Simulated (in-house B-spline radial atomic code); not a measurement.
# Si⁴⁺: ionisation energy by several methods

Wanted: one ionisation energy, Si⁴⁺ to configuration [He] 2s2 2p5, up the ladder of functionals.

Program: in-house B-spline radial atomic code version 1. Level of theory: scalar-relativistic (X2C), several functionals, spin-polarised; spherical all-electron atom at the radial basis limit. These are calculated values, not measurements, unless marked.

### 1 The atom as given

```
element       : silicon (Z = 14)
charge        : +4
electrons     : 10
configuration : [He] 2s2 2p6
nucleus       : Fermi, rms radius 3.122 fm
```

Outer shells as boxes (Hund's rule):

[He] 2s2 2p6
```
[He] core
2s [↑↓]
2p [↑↓][↑↓][↑↓]
```

Where spins are not typed, each open shell is filled with up spins first.

### 2 OLYP

Settings, as recorded:

```ini
Z = 14
electrons = 10.0
configuration = [He] 2s2 2p6
hamiltonian = x2c
method = optx,lyp
spin_polarised = True
nucleus = fermi
rms_radius = 3.1224
mass_number = 28
atomic_mass = 27.97692653442
speed_of_light = 137.035999084
```

### 3 Hartree-Fock

Changes to the settings of step 2:

```diff
@@ -4,3 +4,3 @@
 hamiltonian = x2c
-method = optx,lyp
+method = hf
 spin_polarised = True
```

### 4 BLYP

Changes to the settings of step 3:

```diff
@@ -4,3 +4,3 @@
 hamiltonian = x2c
-method = hf
+method = b88,lyp
 spin_polarised = True
```

### 5 PBEsol

Changes to the settings of step 4:

```diff
@@ -4,3 +4,3 @@
 hamiltonian = x2c
-method = b88,lyp
+method = pbesol
 spin_polarised = True
```

### 6 TPSS

Changes to the settings of step 5:

```diff
@@ -4,3 +4,3 @@
 hamiltonian = x2c
-method = pbesol
+method = tpss,tpss
 spin_polarised = True
```

### 7 AM05

Changes to the settings of step 6:

```diff
@@ -4,3 +4,3 @@
 hamiltonian = x2c
-method = tpss,tpss
+method = am05
 spin_polarised = True
```

### 8 RPBE

Changes to the settings of step 7:

```diff
@@ -4,3 +4,3 @@
 hamiltonian = x2c
-method = am05
+method = rpbe,pbe
 spin_polarised = True
```

### 9 LDA (PW92)

Changes to the settings of step 8:

```diff
@@ -4,3 +4,3 @@
 hamiltonian = x2c
-method = rpbe,pbe
+method = lda,pw
 spin_polarised = True
```

**Question.** The tabulated ionisation energy is 166.767 ± 0.003 eV (measured; NIST Atomic Spectra Database). What does each method give, and which comes nearest?

As calculated:

| method | rung | total energy (hartree) | ΔSCF (eV) | −ε highest (eV) | ΔSCF less tabulated (eV) |
| --- | --- | --- | --- | --- | --- |
| LDA (PW92) | LDA | -285.0038 | 167.15 | 148.55 (2p up) | +0.38 |
| OLYP | GGA | -286.2041 | 167.58 | 149.10 (2p up) | +0.81 |
| BLYP | GGA | -286.1949 | 167.17 | 148.58 (2p up) | +0.41 |
| PBEsol | GGA | -285.5124 | 166.89 | 148.32 (2p up) | +0.13 |
| AM05 | GGA | -285.1541 | 166.84 | 148.28 (2p up) | +0.07 |
| RPBE | GGA | -286.1655 | 167.05 | 148.47 (2p up) | +0.28 |
| TPSS | meta-GGA | -286.2142 | 167.53 | 149.01 (2p up) | +0.76 |
| Hartree-Fock | Hartree-Fock | -285.7808 | 165.40 | 168.54 (2p up) | -1.37 |

The tabulated ionisation energy is 166.767 ± 0.003 eV (measured; NIST Atomic Spectra Database). AM05 comes nearest (+0.07 eV) and Hartree-Fock is farthest (-1.37 eV, 0.82 %). Mean absolute error by rung (exchange-only levels left out): LDA 0.38 eV, GGA 0.34 eV, meta-GGA 0.76 eV, Hartree-Fock 1.37 eV. Relativistic terms that these runs lack can be as large as the gaps between close methods, so the nearest may be so by luck. Open shells are averaged (over orientations, and over spins where the run is restricted), while tables refer to the lowest levels. For the semilocal functionals minus the highest level recovers only 89 % of their own ΔSCF value, a mark of self-interaction.

Members of this set that are not shown: 1 did not converge; 12 used exact exchange with fractional occupations of an open shell, which is unsound here.

**Sources of the measured values.**

NIST Atomic Spectra Database reports: ionisation energy of Si⁴⁺ 166.767 eV.

Run times: 8 timed runs behind this took 0.13 to 0.26 s of wall time each (median 0.17 s), on one thread (processor not recorded).
